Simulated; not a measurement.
**BeAs+ (triplet): PBE, BLYP, r2SCAN, B97M-V, PBE0, B3LYP, wB97M-V, B2PLYP over vertical gaps between states, def2-QZVPP**

Aim: run BeAs+ (triplet) with these functionals over vertical gaps between states, and hold them against the top wave-function level at the same points.

Program: an electronic-structure code, Gaussian basis. Level of theory: def2-QZVPP, all electrons in the functionals, frozen cores in the correlation of double hybrids and RPA. These are calculated values, not measurements.

The runs, in order: PBE, BLYP, r2SCAN, B97M-V, PBE0, B3LYP, wB97M-V, B2PLYP, at charge 1, triplet; charge 1, singlet; charge 1, quintet.

6 further runs of the same task are left out: 6 set aside as unsound or not needed.

## Step 1: The system

The geometry is a PBE0/def2-TZVP stationary point (not a proven minimum). No spin-orbit coupling is included. The filled d shell of As may be among the frozen orbitals whatever the setting's name suggests; the logs give the count.

2 atoms, charge 1, spin multiplicity 3.

Atoms are counted from 1 here; the program's logs count them from 0.

Bond lengths: As1–Be2 2.126 Å.

No dispersion term is added; B97M-V, wB97M-V hold VV10 nonlocal correlation. B3LYP takes the VWN-RPA correlation.

The geometry shown and the zero of energy belong to the point charge 1, triplet. The yardstick, RCCSD(T), and other wave-function levels (R restricted, U unrestricted, valence and pair active spaces) come from earlier runs.

## Step 2: PBE, charge 1, triplet

Input file in.yaml:

```yaml
crystal:
  periodic: [false, false, false]
  atoms:
    - {symbol: As, position_ang: [0.000000, 0.000000, 0.000000]}
    - {symbol: Be, position_ang: [0.000000, 0.000000, 2.125500]}
basis:
  gaussian: {orbitals: "def2-QZVPP.json"}
total_charge: 1
magnetization: {spin_polarized: true, initial_magnetization: 2}
hamiltonian: {xc: {name: PBE}}
output: {orbitals: {seedname: orbitals}}
```

On the command line:

```
$ dft run in.yaml --threads 1 --pin off --events-out ev --progress --plain --max-ram 2393MiB
```

Output:

```text
Functional definition: PBE
  name "PBE"
  cite "Perdew, Burke & Ernzerhof, Phys. Rev. Lett. 77, 3865 (1996) doi:10.1103/PhysRevLett.77.3865"
  parent pbe
  parameter kappa = 0.804
  parameter beta = 0.06672455060314922
  exchange = pbe_x(kappa = kappa, mu = beta*pi^2/3)
  correlation = pbe_c(beta = beta)
651 factors; their error is unknown
mean field evaluation 1: about -61220.1519 eV, gradient 1.9e1 eV
mean field evaluation 2: about -61191.7435 eV, gradient 5.9e1 eV
mean field evaluation 4: about -61223.3911 eV, gradient 5.3e0 eV
mean field evaluation 8: about -61223.5893 eV, gradient 9.3e-2 eV
mean field evaluation 16: about -61220.2460 eV, gradient 1.1e1 eV
mean field evaluation 32: about -61223.3802 eV, gradient 2.2e0 eV
mean field -61223.58929736 eV, -2249.9254078386 hartree, gradient 5.7e-5 eV, S^2 2.006253; 5 other end points of the search recorded, 0 dependent functions left out
reference -61223.58933750 eV, -2249.9254093139 hartree; 19, 17 occupied and 106, 108 virtual orbitals, 651 factors
Total energy: -61223.58933750 eV, -2249.9254093139 hartree
```

Run time: 12 s. Hardware: 1 thread of Arm Neoverse N1, shared host.

From the report: ⟨S²⟩ of the determinant 2.006 (pure triplet: 2.00).

## Step 3: PBE, charge 1, singlet

Changes to in.yaml since step 2:

```diff
@@ -8,3 +8,3 @@
 total_charge: 1
-magnetization: {spin_polarized: true, initial_magnetization: 2}
+magnetization: {spin_polarized: true, initial_magnetization: 0}
 hamiltonian: {xc: {name: PBE}}
```

Same command.

Output, cut to the lines that bear on the results:

```text
Functional definition: PBE
  name "PBE"
  cite "Perdew, Burke & Ernzerhof, Phys. Rev. Lett. 77, 3865 (1996) doi:10.1103/PhysRevLett.77.3865"
  parent pbe
[...]
651 factors; their error is unknown
[...]
mean field -61223.31381149 eV, -2249.9152839195 hartree, gradient 5.7e-6 eV, S^2 1.005883; 9 other end points of the search recorded, 0 dependent functions left out
reference -61223.31385011 eV, -2249.9152853389 hartree; 18, 18 occupied and 107, 107 virtual orbitals, 651 factors
Total energy: -61223.31385011 eV, -2249.9152853389 hartree
```

It took 31 s on 1 thread of Arm Neoverse N1, shared host.

From the report: ⟨S²⟩ of the determinant 1.006 (pure singlet: 0.00). The determinant is far from a pure spin state, so its energy mixes those of several spin states (harmless only where they are near-degenerate, as at dissociation).

From charge 1, triplet: +6.4 kcal/mol.

## Step 4: PBE, charge 1, quintet

Changes to in.yaml since step 3:

```diff
@@ -8,3 +8,3 @@
 total_charge: 1
-magnetization: {spin_polarized: true, initial_magnetization: 0}
+magnetization: {spin_polarized: true, initial_magnetization: 4}
 hamiltonian: {xc: {name: PBE}}
```

Launched as before.

Output:

```text
Functional definition: PBE
  name "PBE"
  cite "Perdew, Burke & Ernzerhof, Phys. Rev. Lett. 77, 3865 (1996) doi:10.1103/PhysRevLett.77.3865"
  parent pbe
  parameter kappa = 0.804
  parameter beta = 0.06672455060314922
  exchange = pbe_x(kappa = kappa, mu = beta*pi^2/3)
  correlation = pbe_c(beta = beta)
651 factors; their error is unknown
mean field evaluation 1: about -61220.5936 eV, gradient 1.1e1 eV
mean field evaluation 2: about -61220.8308 eV, gradient 1.3e1 eV
mean field evaluation 4: about -61221.4133 eV, gradient 8.1e-1 eV
mean field evaluation 8: about -61221.4129 eV, gradient 4.4e-3 eV
mean field -61221.41287097 eV, -2249.8454256440 hartree, gradient 2.7e-5 eV, S^2 6.000647; 0 other end points of the search recorded, 0 dependent functions left out
reference -61221.41291583 eV, -2249.8454272926 hartree; 20, 16 occupied and 105, 109 virtual orbitals, 651 factors
Total energy: -61221.41291583 eV, -2249.8454272926 hartree
```

It took 3.5 s on 1 thread of Arm Neoverse N1, shared host.

From the report: ⟨S²⟩ of the determinant 6.001 (pure quintet: 6.00).

From charge 1, triplet: +50.2 kcal/mol.

## Step 5: BLYP, charge 1, triplet

Changes to in.yaml since step 4:

```diff
@@ -8,4 +8,3 @@
 total_charge: 1
-magnetization: {spin_polarized: true, initial_magnetization: 4}
-hamiltonian: {xc: {name: PBE}}
-output: {orbitals: {seedname: orbitals}}
+magnetization: {spin_polarized: true, initial_magnetization: 2}
+hamiltonian: {xc: {name: BLYP}}
```

Launched as before.

Output:

```text
Functional definition: BLYP
  name "BLYP"
  cite "Becke, Phys. Rev. A 38, 3098 (1988) doi:10.1103/PhysRevA.38.3098"
  cite "Lee, Yang & Parr, Phys. Rev. B 37, 785 (1988) doi:10.1103/PhysRevB.37.785"
  parameter beta = 0.0042
  parameter a = 0.04918
  parameter b = 0.132
  parameter c = 0.2533
  parameter d = 0.349
  exchange = b88_x(beta = beta)
  correlation = lyp_c(a = a, b = b, c = c, d = d)
651 factors; their error is unknown
mean field evaluation 1: about -61231.2190 eV, gradient 2.0e1 eV
mean field evaluation 2: about -61195.7123 eV, gradient 6.3e1 eV
mean field evaluation 4: about -61234.7639 eV, gradient 5.9e0 eV
mean field evaluation 8: about -61235.0327 eV, gradient 5.6e-2 eV
mean field evaluation 16: about -61235.0290 eV, gradient 2.7e-5 eV
mean field -61235.02895808 eV, -2250.3458076161 hartree, gradient 2.7e-5 eV, S^2 2.004513; 3 other end points of the search recorded, 0 dependent functions left out
reference -61235.02921749 eV, -2250.3458171490 hartree; 19, 17 occupied and 106, 108 virtual orbitals, 651 factors
Total energy: -61235.02921749 eV, -2250.3458171490 hartree
```

Run time: 10 s. Hardware: 1 thread of Arm Neoverse N1, shared host.

From the report: ⟨S²⟩ of the determinant 2.005 (pure triplet: 2.00).

## Step 6: BLYP, charge 1, singlet

Changes to in.yaml since step 5:

```diff
@@ -8,3 +8,3 @@
 total_charge: 1
-magnetization: {spin_polarized: true, initial_magnetization: 2}
+magnetization: {spin_polarized: true, initial_magnetization: 0}
 hamiltonian: {xc: {name: BLYP}}
```

Same command.

Output, cut to the lines that bear on the results:

```text
Functional definition: BLYP
  name "BLYP"
  cite "Becke, Phys. Rev. A 38, 3098 (1988) doi:10.1103/PhysRevA.38.3098"
  cite "Lee, Yang & Parr, Phys. Rev. B 37, 785 (1988) doi:10.1103/PhysRevB.37.785"
[...]
651 factors; their error is unknown
[...]
mean field -61234.82424540 eV, -2250.3382845637 hartree, gradient 1.9e-5 eV, S^2 1.004115; 8 other end points of the search recorded, 0 dependent functions left out
reference -61234.82450384 eV, -2250.3382940612 hartree; 18, 18 occupied and 107, 107 virtual orbitals, 651 factors
Total energy: -61234.82450384 eV, -2250.3382940612 hartree
```

Run time: 36 s. Hardware: 1 thread of Arm Neoverse N1, shared host.

From the report: ⟨S²⟩ of the determinant 1.004 (pure singlet: 0.00). The determinant is far from a pure spin state, so its energy mixes those of several spin states (harmless only where they are near-degenerate, as at dissociation).

From charge 1, triplet: +4.7 kcal/mol.

## Step 7: BLYP, charge 1, quintet

Changes to in.yaml since step 6:

```diff
@@ -8,3 +8,3 @@
 total_charge: 1
-magnetization: {spin_polarized: true, initial_magnetization: 0}
+magnetization: {spin_polarized: true, initial_magnetization: 4}
 hamiltonian: {xc: {name: BLYP}}
```

The command is unchanged.

Output:

```text
Functional definition: BLYP
  name "BLYP"
  cite "Becke, Phys. Rev. A 38, 3098 (1988) doi:10.1103/PhysRevA.38.3098"
  cite "Lee, Yang & Parr, Phys. Rev. B 37, 785 (1988) doi:10.1103/PhysRevB.37.785"
  parameter beta = 0.0042
  parameter a = 0.04918
  parameter b = 0.132
  parameter c = 0.2533
  parameter d = 0.349
  exchange = b88_x(beta = beta)
  correlation = lyp_c(a = a, b = b, c = c, d = d)
651 factors; their error is unknown
mean field evaluation 1: about -61231.7780 eV, gradient 1.2e1 eV
mean field evaluation 2: about -61232.0055 eV, gradient 1.3e1 eV
mean field evaluation 4: about -61232.6725 eV, gradient 8.4e-1 eV
mean field evaluation 8: about -61232.6722 eV, gradient 5.8e-3 eV
mean field -61232.67221685 eV, -2250.2591989731 hartree, gradient 7.1e-5 eV, S^2 6.000481; 0 other end points of the search recorded, 0 dependent functions left out
reference -61232.67248775 eV, -2250.2592089287 hartree; 20, 16 occupied and 105, 109 virtual orbitals, 651 factors
Total energy: -61232.67248775 eV, -2250.2592089287 hartree
```

Wall time 4.4 s (1 thread of Arm Neoverse N1, shared host).

From the report: ⟨S²⟩ of the determinant 6.000 (pure quintet: 6.00).

From charge 1, triplet: +54.3 kcal/mol.

## Step 8: r2SCAN, charge 1, triplet

Changes to in.yaml since step 7:

```diff
@@ -8,3 +8,3 @@
 total_charge: 1
-magnetization: {spin_polarized: true, initial_magnetization: 4}
-hamiltonian: {xc: {name: BLYP}}
+magnetization: {spin_polarized: true, initial_magnetization: 2}
+hamiltonian: {xc: {name: r2SCAN}}
```

Same command.

Output:

```text
Functional definition: r2SCAN
  name "r2SCAN"
  cite "Furness, Kaplan, Ning, Perdew & Sun, J. Phys. Chem. Lett. 11, 8208 (2020) doi:10.1021/acs.jpclett.0c02405"
  cite "Furness, Kaplan, Ning, Perdew & Sun, J. Phys. Chem. Lett. 11, 9248 (2020) doi:10.1021/acs.jpclett.0c03077"
  parent r2scan
  parameter k0 = 0.174
  parameter k1 = 0.065
  parameter a1 = 4.9479
  exchange = r2scan_x(k0 = k0, k1 = k1, a1 = a1)
  correlation = r2scan_c
651 factors; their error is unknown
mean field evaluation 1: about -61229.9563 eV, gradient 1.9e1 eV
mean field evaluation 2: about -61219.6775 eV, gradient 4.4e1 eV
mean field evaluation 4: about -61232.9021 eV, gradient 3.1e0 eV
mean field evaluation 8: about -61232.9519 eV, gradient 8.7e-2 eV
mean field evaluation 16: about -61232.9521 eV, gradient 7.0e-4 eV
mean field -61232.95211502 eV, -2250.2694850413 hartree, gradient 3.6e-5 eV, S^2 2.009011; 2 other end points of the search recorded, 0 dependent functions left out
reference -61232.95213018 eV, -2250.2694855985 hartree; 19, 17 occupied and 106, 108 virtual orbitals, 651 factors
Total energy: -61232.95213018 eV, -2250.2694855985 hartree
```

Wall time 14 s (1 thread of Arm Neoverse N1, shared host).

From the report: ⟨S²⟩ of the determinant 2.009 (pure triplet: 2.00).

## Step 9: r2SCAN, charge 1, singlet

Changes to in.yaml since step 8:

```diff
@@ -8,3 +8,3 @@
 total_charge: 1
-magnetization: {spin_polarized: true, initial_magnetization: 2}
+magnetization: {spin_polarized: true, initial_magnetization: 0}
 hamiltonian: {xc: {name: r2SCAN}}
```

The command is unchanged.

Output, cut to the lines that bear on the results:

```text
Functional definition: r2SCAN
  name "r2SCAN"
  cite "Furness, Kaplan, Ning, Perdew & Sun, J. Phys. Chem. Lett. 11, 8208 (2020) doi:10.1021/acs.jpclett.0c02405"
  cite "Furness, Kaplan, Ning, Perdew & Sun, J. Phys. Chem. Lett. 11, 9248 (2020) doi:10.1021/acs.jpclett.0c03077"
  parent r2scan
[...]
651 factors; their error is unknown
[...]
mean field -61232.71418738 eV, -2250.2607413618 hartree, gradient 1.3e-5 eV, S^2 1.012929; 7 other end points of the search recorded, 0 dependent functions left out
reference -61232.71420238 eV, -2250.2607419132 hartree; 18, 18 occupied and 107, 107 virtual orbitals, 651 factors
Total energy: -61232.71420238 eV, -2250.2607419132 hartree
```

Run time: 61 s. Hardware: 1 thread of Arm Neoverse N1, shared host; peak memory 0.26 GiB.

From the report: ⟨S²⟩ of the determinant 1.013 (pure singlet: 0.00). The determinant is far from a pure spin state, so its energy mixes those of several spin states (harmless only where they are near-degenerate, as at dissociation).

From charge 1, triplet: +5.5 kcal/mol.

## Step 10: r2SCAN, charge 1, quintet

Changes to in.yaml since step 9:

```diff
@@ -8,3 +8,3 @@
 total_charge: 1
-magnetization: {spin_polarized: true, initial_magnetization: 0}
+magnetization: {spin_polarized: true, initial_magnetization: 4}
 hamiltonian: {xc: {name: r2SCAN}}
```

Launched as before.

Output:

```text
Functional definition: r2SCAN
  name "r2SCAN"
  cite "Furness, Kaplan, Ning, Perdew & Sun, J. Phys. Chem. Lett. 11, 8208 (2020) doi:10.1021/acs.jpclett.0c02405"
  cite "Furness, Kaplan, Ning, Perdew & Sun, J. Phys. Chem. Lett. 11, 9248 (2020) doi:10.1021/acs.jpclett.0c03077"
  parent r2scan
  parameter k0 = 0.174
  parameter k1 = 0.065
  parameter a1 = 4.9479
  exchange = r2scan_x(k0 = k0, k1 = k1, a1 = a1)
  correlation = r2scan_c
651 factors; their error is unknown
mean field evaluation 1: about -61230.1997 eV, gradient 1.2e1 eV
mean field evaluation 2: about -61230.4982 eV, gradient 1.4e1 eV
mean field evaluation 4: about -61230.9536 eV, gradient 6.5e-1 eV
mean field evaluation 8: about -61230.9511 eV, gradient 9.9e-3 eV
mean field -61230.95109407 eV, -2250.1959488779 hartree, gradient 1.3e-5 eV, S^2 6.001127; 0 other end points of the search recorded, 0 dependent functions left out
reference -61230.95111179 eV, -2250.1959495291 hartree; 20, 16 occupied and 105, 109 virtual orbitals, 651 factors
Total energy: -61230.95111179 eV, -2250.1959495291 hartree
```

It took 9 s on 1 thread of Arm Neoverse N1, shared host.

From the report: ⟨S²⟩ of the determinant 6.001 (pure quintet: 6.00).

From charge 1, triplet: +46.1 kcal/mol.

## Step 11: B97M-V, charge 1, triplet

Changes to in.yaml since step 10:

```diff
@@ -8,3 +8,3 @@
 total_charge: 1
-magnetization: {spin_polarized: true, initial_magnetization: 4}
-hamiltonian: {xc: {name: r2SCAN}}
+magnetization: {spin_polarized: true, initial_magnetization: 2}
+hamiltonian: {xc: {name: B97M-V}}
```

Same command.

Output, cut to the lines that bear on the results:

```text
Functional definition: B97M-V
  name "B97M-V"
  cite "Mardirossian & Head-Gordon, J. Chem. Phys. 142, 074111 (2015) doi:10.1063/1.4907719"
  cite "Becke, J. Chem. Phys. 107, 8554 (1997) doi:10.1063/1.475007"
  cite "Vydrov & Van Voorhis, J. Chem. Phys. 133, 244103 (2010) doi:10.1063/1.3521275"
  # Of w^i u^j: cxij and so on, Table III.
[...]
  gx(w, u) = cx00 + cx01*u + cx02*u^2 + (cx10 + cx11*u)*w
  gss(w, u) = css00 + css02*u^2 + css10*w + (css32*w^3 + css42*w^4)*u^2
  gos(w, u) = cos00 + cos01*u + cos03*u^3 + cos10*w + cos32*w^3*u^2
[...]
      + integral(e_c_pw_mod_opposite_spin*gos(b97_w_opposite, b97_u_opposite)) + vv10(b, c)
651 factors; their error is unknown
[...]
mean field -61222.77338157 eV, -2249.8954234863 hartree, gradient 4.9e-5 eV, S^2 2.005009; 5 other end points of the search recorded, 0 dependent functions left out
reference -61222.77343890 eV, -2249.8954255932 hartree; 19, 17 occupied and 106, 108 virtual orbitals, 651 factors
Total energy: -61222.77343890 eV, -2249.8954255932 hartree
```

It took 54 s on 1 thread of Arm Neoverse N1, shared host; peak memory 0.29 GiB.

From the report: ⟨S²⟩ of the determinant 2.005 (pure triplet: 2.00).

## Step 12: B97M-V, charge 1, singlet

Changes to in.yaml since step 11:

```diff
@@ -8,3 +8,3 @@
 total_charge: 1
-magnetization: {spin_polarized: true, initial_magnetization: 2}
+magnetization: {spin_polarized: true, initial_magnetization: 0}
 hamiltonian: {xc: {name: B97M-V}}
```

Same command.

Output, cut to the lines that bear on the results:

```text
Functional definition: B97M-V
  name "B97M-V"
  cite "Mardirossian & Head-Gordon, J. Chem. Phys. 142, 074111 (2015) doi:10.1063/1.4907719"
  cite "Becke, J. Chem. Phys. 107, 8554 (1997) doi:10.1063/1.475007"
  cite "Vydrov & Van Voorhis, J. Chem. Phys. 133, 244103 (2010) doi:10.1063/1.3521275"
  # Of w^i u^j: cxij and so on, Table III.
[...]
  gx(w, u) = cx00 + cx01*u + cx02*u^2 + (cx10 + cx11*u)*w
  gss(w, u) = css00 + css02*u^2 + css10*w + (css32*w^3 + css42*w^4)*u^2
  gos(w, u) = cos00 + cos01*u + cos03*u^3 + cos10*w + cos32*w^3*u^2
[...]
      + integral(e_c_pw_mod_opposite_spin*gos(b97_w_opposite, b97_u_opposite)) + vv10(b, c)
651 factors; their error is unknown
[...]
mean field -61222.48579467 eV, -2249.8848548630 hartree, gradient 2.5e-5 eV, S^2 1.007973; 8 other end points of the search recorded, 0 dependent functions left out
reference -61222.48585030 eV, -2249.8848569072 hartree; 18, 18 occupied and 107, 107 virtual orbitals, 651 factors
Total energy: -61222.48585030 eV, -2249.8848569072 hartree
```

Wall time 2 min (1 thread of Arm Neoverse N1, shared host); peak memory 0.31 GiB.

From the report: ⟨S²⟩ of the determinant 1.008 (pure singlet: 0.00). The determinant is far from a pure spin state, so its energy mixes those of several spin states (harmless only where they are near-degenerate, as at dissociation).

From charge 1, triplet: +6.6 kcal/mol.

## Step 13: B97M-V, charge 1, quintet

Changes to in.yaml since step 12:

```diff
@@ -8,3 +8,3 @@
 total_charge: 1
-magnetization: {spin_polarized: true, initial_magnetization: 0}
+magnetization: {spin_polarized: true, initial_magnetization: 4}
 hamiltonian: {xc: {name: B97M-V}}
```

Launched as before.

Output, cut to the lines that bear on the results:

```text
Functional definition: B97M-V
  name "B97M-V"
  cite "Mardirossian & Head-Gordon, J. Chem. Phys. 142, 074111 (2015) doi:10.1063/1.4907719"
  cite "Becke, J. Chem. Phys. 107, 8554 (1997) doi:10.1063/1.475007"
  cite "Vydrov & Van Voorhis, J. Chem. Phys. 133, 244103 (2010) doi:10.1063/1.3521275"
  # Of w^i u^j: cxij and so on, Table III.
[...]
  gx(w, u) = cx00 + cx01*u + cx02*u^2 + (cx10 + cx11*u)*w
  gss(w, u) = css00 + css02*u^2 + css10*w + (css32*w^3 + css42*w^4)*u^2
  gos(w, u) = cos00 + cos01*u + cos03*u^3 + cos10*w + cos32*w^3*u^2
[...]
      + integral(e_c_pw_mod_opposite_spin*gos(b97_w_opposite, b97_u_opposite)) + vv10(b, c)
651 factors; their error is unknown
[...]
mean field -61220.53684334 eV, -2249.8132322224 hartree, gradient 4.6e-5 eV, S^2 6.001578; 0 other end points of the search recorded, 0 dependent functions left out
reference -61220.53690535 eV, -2249.8132345014 hartree; 20, 16 occupied and 105, 109 virtual orbitals, 651 factors
Total energy: -61220.53690535 eV, -2249.8132345014 hartree
```

It took 13 s on 1 thread of Arm Neoverse N1, shared host.

From the report: ⟨S²⟩ of the determinant 6.002 (pure quintet: 6.00).

From charge 1, triplet: +51.6 kcal/mol.

## Step 14: PBE0, charge 1, triplet

Changes to in.yaml since step 13:

```diff
@@ -8,3 +8,4 @@
 total_charge: 1
-magnetization: {spin_polarized: true, initial_magnetization: 4}
-hamiltonian: {xc: {name: B97M-V}}
+magnetization: {spin_polarized: true, initial_magnetization: 2}
+hamiltonian: {xc: {name: PBE0}}
+output: {orbitals: {seedname: orbitals}}
```

Launched as before.

Output:

```text
Functional definition: PBE0
  name "PBE0"
  cite "Adamo & Barone, J. Chem. Phys. 110, 6158 (1999) doi:10.1063/1.478522"
  cite "Perdew, Burke & Ernzerhof, Phys. Rev. Lett. 77, 3865 (1996) doi:10.1103/PhysRevLett.77.3865"
  parent pbe
  parameter a = 0.25
  parameter kappa = 0.804
  parameter beta = 0.06672455060314922
  exchange = (1 - a)*pbe_x(kappa = kappa, mu = beta*pi^2/3) + a*exact_x
  correlation = pbe_c(beta = beta)
720 factors; their error is unknown
mean field evaluation 1: about -61223.0585 eV, gradient 1.7e1 eV
mean field evaluation 2: about -61218.4197 eV, gradient 3.2e1 eV
mean field evaluation 4: about -61225.2399 eV, gradient 1.4e0 eV
mean field evaluation 8: about -61225.3868 eV, gradient 2.7e-2 eV
mean field evaluation 16: about -61225.3869 eV, gradient 2.9e-5 eV
mean field -61225.38694407 eV, -2249.9914701369 hartree, gradient 2.9e-5 eV, S^2 2.008683; 2 other end points of the search recorded, 0 dependent functions left out
reference -61225.38697396 eV, -2249.9914712351 hartree; 19, 17 occupied and 106, 108 virtual orbitals, 720 factors
Total energy: -61225.38697396 eV, -2249.9914712351 hartree
```

It took 7.5 s on 1 thread of Arm Neoverse N1, shared host.

From the report: ⟨S²⟩ of the determinant 2.009 (pure triplet: 2.00).

[end of part 1 of 2]
